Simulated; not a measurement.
# AlAsH4 (triplet): correlated methods under varied settings at a displaced geometry (v2)

Aim: run AlAsH4 (triplet) at one geometry under a spread of methods and options, and see what each costs and gives.

Program: an electronic-structure code, Gaussian basis. Level of theory: the settings change from run to run. These are calculated values, not measurements.

25 further runs of the same task are left out: 1 for a known fault of the program, 13 that didn't finish, 11 set aside as unsound or not needed.

### Step 1. What is computed

The geometry is a PBE0/def2-TZVP stationary point (not a proven minimum) with its atoms shifted at random (size 0.100 Å). No spin-orbit coupling is included. The filled d shell of As may be among the frozen orbitals whatever the setting's name suggests; the logs give the count.

6 atoms, charge 0, spin multiplicity 3.

Atoms are counted from 1 here; the program's logs count them from 0.

Bond lengths: Al1–As2 2.577 Å, Al1–H3 1.702 Å, Al1–H4 1.675 Å, As2–H5 1.458 Å, As2–H6 1.376 Å. Angles: As2–Al1–H3 65.9°, As2–Al1–H4 106.2°, H3–Al1–H4 113.3°, Al1–As2–H5 108.4°, Al1–As2–H6 119.1°, H5–As2–H6 96.8°.

### Step 2. CCSD(T) on ROHF/6-31G*

The input, in.yaml:

```yaml
crystal:
  periodic: [false, false, false]
  atoms:
    - {symbol: Al, position_ang: [0.176418, 0.088969, 1.874527]}
    - {symbol: As, position_ang: [-0.030529, -0.042396, -0.691095]}
    - {symbol: H, position_ang: [-1.061609, 1.059715, 1.226399]}
    - {symbol: H, position_ang: [-0.373200, -1.380121, 2.462590]}
    - {symbol: H, position_ang: [0.258882, 1.275788, -1.243527]}
    - {symbol: H, position_ang: [-1.277335, -0.185623, -1.254625]}
basis:
  gaussian: {orbitals: "6-31G*"}
magnetization: {spin_polarized: false, initial_magnetization: 2}
correlation: {method: ccsd_t, electrons: outside_noble_gas, diis_vectors: 12}
```

Run with:

```console
dft run in.yaml --threads 1 --pin off --events-out ev --progress --plain --max-ram 2393MiB
```

The program printed (excerpt; [...] marks lines left out):

```text
Functional definition: HF
  name "HF"
  cite "Fock, Z. Phys. 61, 126 (1930) doi:10.1007/BF01340294"
  parent pbe
[...]
624 factors; integrals over basis functions are off by at most 8.7e-4 eV
[...]
mean field -67430.68201855 eV, -2478.0318580238 hartree, gradient 1.4e-6 eV, S^2 2.000000; 0 other end points of the search recorded, 0 dependent functions left out
19 core orbitals not correlated: weight in the atoms' cores, before any rotation towards them, 1.000 or more for the frozen orbitals, at most 0.000 for the correlated occupied ones
reference -67430.68201855 eV, -2478.0318580238 hartree; 7, 5 occupied and 36, 38 virtual orbitals, 624 factors
second order -3.69415312 eV of doubles, -0.07455980 eV of singles
cycle   1  -4.44289938 eV  change   -6.7e-1 eV  update   7.7e-2
[...]
cycle  11  -4.77821813 eV  change   -1.2e-5 eV  update   9.8e-6
perturbative correction -0.12897571 eV, -0.0047397699 hartree
Total energy: -67435.58921239 eV, -2478.2121940711 hartree
```

Wall time 2.2 s (1 thread of Arm Neoverse V2, shared host).

From the report: correlation -4.9072 eV; T1 0.027; largest double amplitude 0.03.

### Step 3. NEVPT2(10,8)/STO-3G

in.yaml, as its differences from that of step 2:

```diff
@@ -10,4 +10,6 @@
 basis:
-  gaussian: {orbitals: "6-31G*"}
+  gaussian: {orbitals: STO-3G}
 magnetization: {spin_polarized: false, initial_magnetization: 2}
-correlation: {method: ccsd_t, electrons: outside_noble_gas, diis_vectors: 12}
+correlation: {method: sc_nevpt2, electrons: outside_noble_gas, active_space: {window: {electrons: 10, orbitals: 8}, states: [{multiplicity: 3, weights: [1, 1, 0.5]}]}}
+scf: {lower_state_search: off}
+output: {forces: true}
```

Same command.

The program printed (excerpt; [...] marks lines left out):

```text
Functional definition: HF
  name "HF"
  cite "Fock, Z. Phys. 61, 126 (1930) doi:10.1007/BF01340294"
  parent pbe
[...]
449 factors; integrals over basis functions are off by at most 3.5e-8 eV
[...]
mean field -66680.70189178 eV, -2450.4705967197 hartree, gradient 2.0e-6 eV, S^2 2.000000; 0 other end points of the search recorded, 0 dependent functions left out
reference -66680.70189178 eV, -2450.4705967197 hartree; 26, 24 occupied and 5, 7 virtual orbitals, 449 factors
state -66681.64498315 eV, -2450.5052546885 hartree
state -66677.51895941 eV, -2450.3536261125 hartree
state -66676.29908986 eV, -2450.3087967336 hartree
state -66681.64498315 eV, -2450.5052546885 hartree; corrected -66682.45912087 eV, -2450.5351736979 hartree
state -66677.51895941 eV, -2450.3536261125 hartree; corrected -66678.37238792 eV, -2450.3849890319 hartree
state -66676.29908986 eV, -2450.3087967336 hartree; corrected -66677.46865180 eV, -2450.3517773421 hartree
[...]
Total energy: -66679.82633388 eV, -2450.4384205604 hartree
Atom 0 at     0.176418     0.088969     1.874527 Å, force    -1.887318    -0.519712    -0.576218 eV/Å
Atom 1 at    -0.030529    -0.042396    -0.691095 Å, force     3.133948    -1.259335    -0.453911 eV/Å
Atom 2 at    -1.061609     1.059715     1.226399 Å, force     0.325064    -0.264792     2.350729 eV/Å
Atom 3 at    -0.373200    -1.380121     2.462590 Å, force     0.479176     1.936322    -1.035232 eV/Å
Atom 4 at     0.258882     1.275788    -1.243527 Å, force     0.280560     0.524133     0.184653 eV/Å
Atom 5 at    -1.277335    -0.185623    -1.254625 Å, force    -2.331430    -0.416616    -0.470022 eV/Å
Dipole moment:     0.195459     0.177927     0.069189 e Å
Checks for a lower state left out: stability, starts, cluster_reference, orbital_swaps, neighbouring_geometries, increment
```

It took 7 s on 1 thread of Arm Neoverse V2, shared host.

From the report: 3,136 determinants; active occupations (of the averaged states) 1.99, 1.98, 1.79, 1.60, 1.58, 1.00, 0.04, 0.03.

### Step 4. MP2 on ROHF/cc-pVDZ

in.yaml, as its differences from that of step 3:

```diff
@@ -10,6 +10,5 @@
 basis:
-  gaussian: {orbitals: STO-3G}
+  gaussian: {orbitals: cc-pVDZ}
 magnetization: {spin_polarized: false, initial_magnetization: 2}
-correlation: {method: sc_nevpt2, electrons: outside_noble_gas, active_space: {window: {electrons: 10, orbitals: 8}, states: [{multiplicity: 3, weights: [1, 1, 0.5]}]}}
-scf: {lower_state_search: off}
-output: {forces: true}
+correlation: {method: mp2, electrons: valence}
+scf: {lower_state_search: full}
```

Launched as before.

The program printed (excerpt; [...] marks lines left out):

```text
Functional definition: HF
  name "HF"
  cite "Fock, Z. Phys. 61, 126 (1930) doi:10.1007/BF01340294"
  parent pbe
[...]
680 factors; integrals over basis functions are off by at most 1.1e-3 eV
[...]
mean field -67438.37296084 eV, -2478.3144949399 hartree, gradient 5.6e-6 eV, S^2 2.000000; 5 other end points of the search recorded, 0 dependent functions left out
14 core orbitals not correlated: weight in the atoms' cores, before any rotation towards them, 1.000 or more for the frozen orbitals, at most 0.000 for the correlated occupied ones
reference -67438.37296084 eV, -2478.3144949399 hartree; 12, 10 occupied and 39, 41 virtual orbitals, 680 factors
second order -5.09035719 eV of doubles, -0.07946708 eV of singles
Total energy: -67443.54278511 eV, -2478.5044824776 hartree
```

Run time: 2.6 s. Hardware: 1 thread of Arm Neoverse V2, shared host.

### Step 5. CISDT/STO-3G

in.yaml, as its differences from that of step 4:

```diff
@@ -10,5 +10,4 @@
 basis:
-  gaussian: {orbitals: cc-pVDZ}
+  gaussian: {orbitals: STO-3G}
 magnetization: {spin_polarized: false, initial_magnetization: 2}
-correlation: {method: mp2, electrons: valence}
-scf: {lower_state_search: full}
+correlation: {active_space: {ras: {orbitals: [5, 2, 5], electrons: 12, max_holes: 3, max_particles: 3}, fixed_orbitals: true}}
```

Same command.

The program printed:

```text
Functional definition: HF
  name "HF"
  cite "Fock, Z. Phys. 61, 126 (1930) doi:10.1007/BF01340294"
  parent pbe
  exchange = exact_x
  correlation = 0
327 factors; integrals over basis functions are off by at most 3.7e-5 eV
mean field evaluation 1: about -66679.6523 eV, gradient 9.9e0 eV
mean field evaluation 2: about -66679.6751 eV, gradient 9.9e0 eV
mean field evaluation 4: about -66680.6774 eV, gradient 9.8e-1 eV
mean field evaluation 8: about -66680.7018 eV, gradient 1.3e-2 eV
mean field -66680.70176275 eV, -2450.4705919779 hartree, gradient 1.8e-6 eV, S^2 2.000000; 0 other end points of the search recorded, 0 dependent functions left out
reference -66680.70176275 eV, -2450.4705919779 hartree; 26, 24 occupied and 5, 7 virtual orbitals, 327 factors
state -66682.92317283 eV, -2450.5522272927 hartree
Total energy: -66682.92317283 eV, -2450.5522272927 hartree
```

It took 0.48 s on 1 thread of Arm Neoverse V2, shared host.

From the report: 49,644 determinants.

### Step 6. NEVPT4(SD)(4,3)/STO-3G

in.yaml, as its differences from that of step 5:

```diff
@@ -10,4 +10,4 @@
 basis:
-  gaussian: {orbitals: STO-3G}
+  gaussian: {orbitals: STO-3G, fitting: {mean_field: def2-universal-jkfit}}
 magnetization: {spin_polarized: false, initial_magnetization: 2}
-correlation: {active_space: {ras: {orbitals: [5, 2, 5], electrons: 12, max_holes: 3, max_particles: 3}, fixed_orbitals: true}}
+correlation: {method: fic_nevpt4_sd, electrons: all, active_space: {window: {electrons: 4, orbitals: 3}}}
```

The command is unchanged.

The program printed:

```text
Functional definition: HF
  name "HF"
  cite "Fock, Z. Phys. 61, 126 (1930) doi:10.1007/BF01340294"
  parent pbe
  exchange = exact_x
  correlation = 0
466 factors; integrals over basis functions are off by at most 1.7e-2 eV
mean field evaluation 1: about -66679.6852 eV, gradient 9.9e0 eV
mean field evaluation 2: about -66680.5593 eV, gradient 2.6e0 eV
mean field evaluation 4: about -66680.7127 eV, gradient 2.7e-1 eV
mean field -66680.71525732 eV, -2450.4710878943 hartree, gradient 4.3e-6 eV, S^2 2.000000; 0 other end points of the search recorded, 0 dependent functions left out
reference -66680.71525732 eV, -2450.4710878943 hartree; 26, 24 occupied and 5, 7 virtual orbitals, 466 factors
state -66680.71525732 eV, -2450.4710878943 hartree
state -66680.71525732 eV, -2450.4710878943 hartree; corrected -66683.10715050 eV, -2450.5589883474 hartree
WARN: 1 active orbitals are nearly empty or full. The corrections depend on them more than the energy does, and are more stable in an active space without them
Total energy: -66683.10715050 eV, -2450.5589883474 hartree
```

Wall time 0.87 s (1 thread of Arm Neoverse V2, shared host).

From the report: 9 determinants; active occupations 2.00, 1.00, 1.00. The report marks this result as in doubt.

### Step 7. The runs in one table

 † marks a result that the program doubts.

```csv
level,correlated,functions,energy (eV),time
CCSD(T) on ROHF/6-31G*,outside noble gas,62,-67435.5892,2.2 s
"NEVPT2(10,8)/STO-3G (mean of several states)",outside noble gas,31,-66679.8263,7 s
MP2 on ROHF/cc-pVDZ,valence,65,-67443.5428,2.6 s
CISDT/STO-3G,outside noble gas,31,-66682.9232,0.48 s
"NEVPT4(SD)(4,3)/STO-3G †",all,31,-66683.1072,0.87 s
```

### Step 8. Summary of results

```
quantity                                              value
    runs                                                  5
quickest                               CISDT/STO-3G, 0.48 s
 slowest  NEVPT2(10,8)/STO-3G (mean of several states), 7 s
```

**Reading.** Total energies in different bases, with other cores or another treatment of relativity can't be set against each other. NEVPT2(10,8)/STO-3G (mean of several states) took 15 times as long as CISDT/STO-3G; the jobs differ in more than the method.
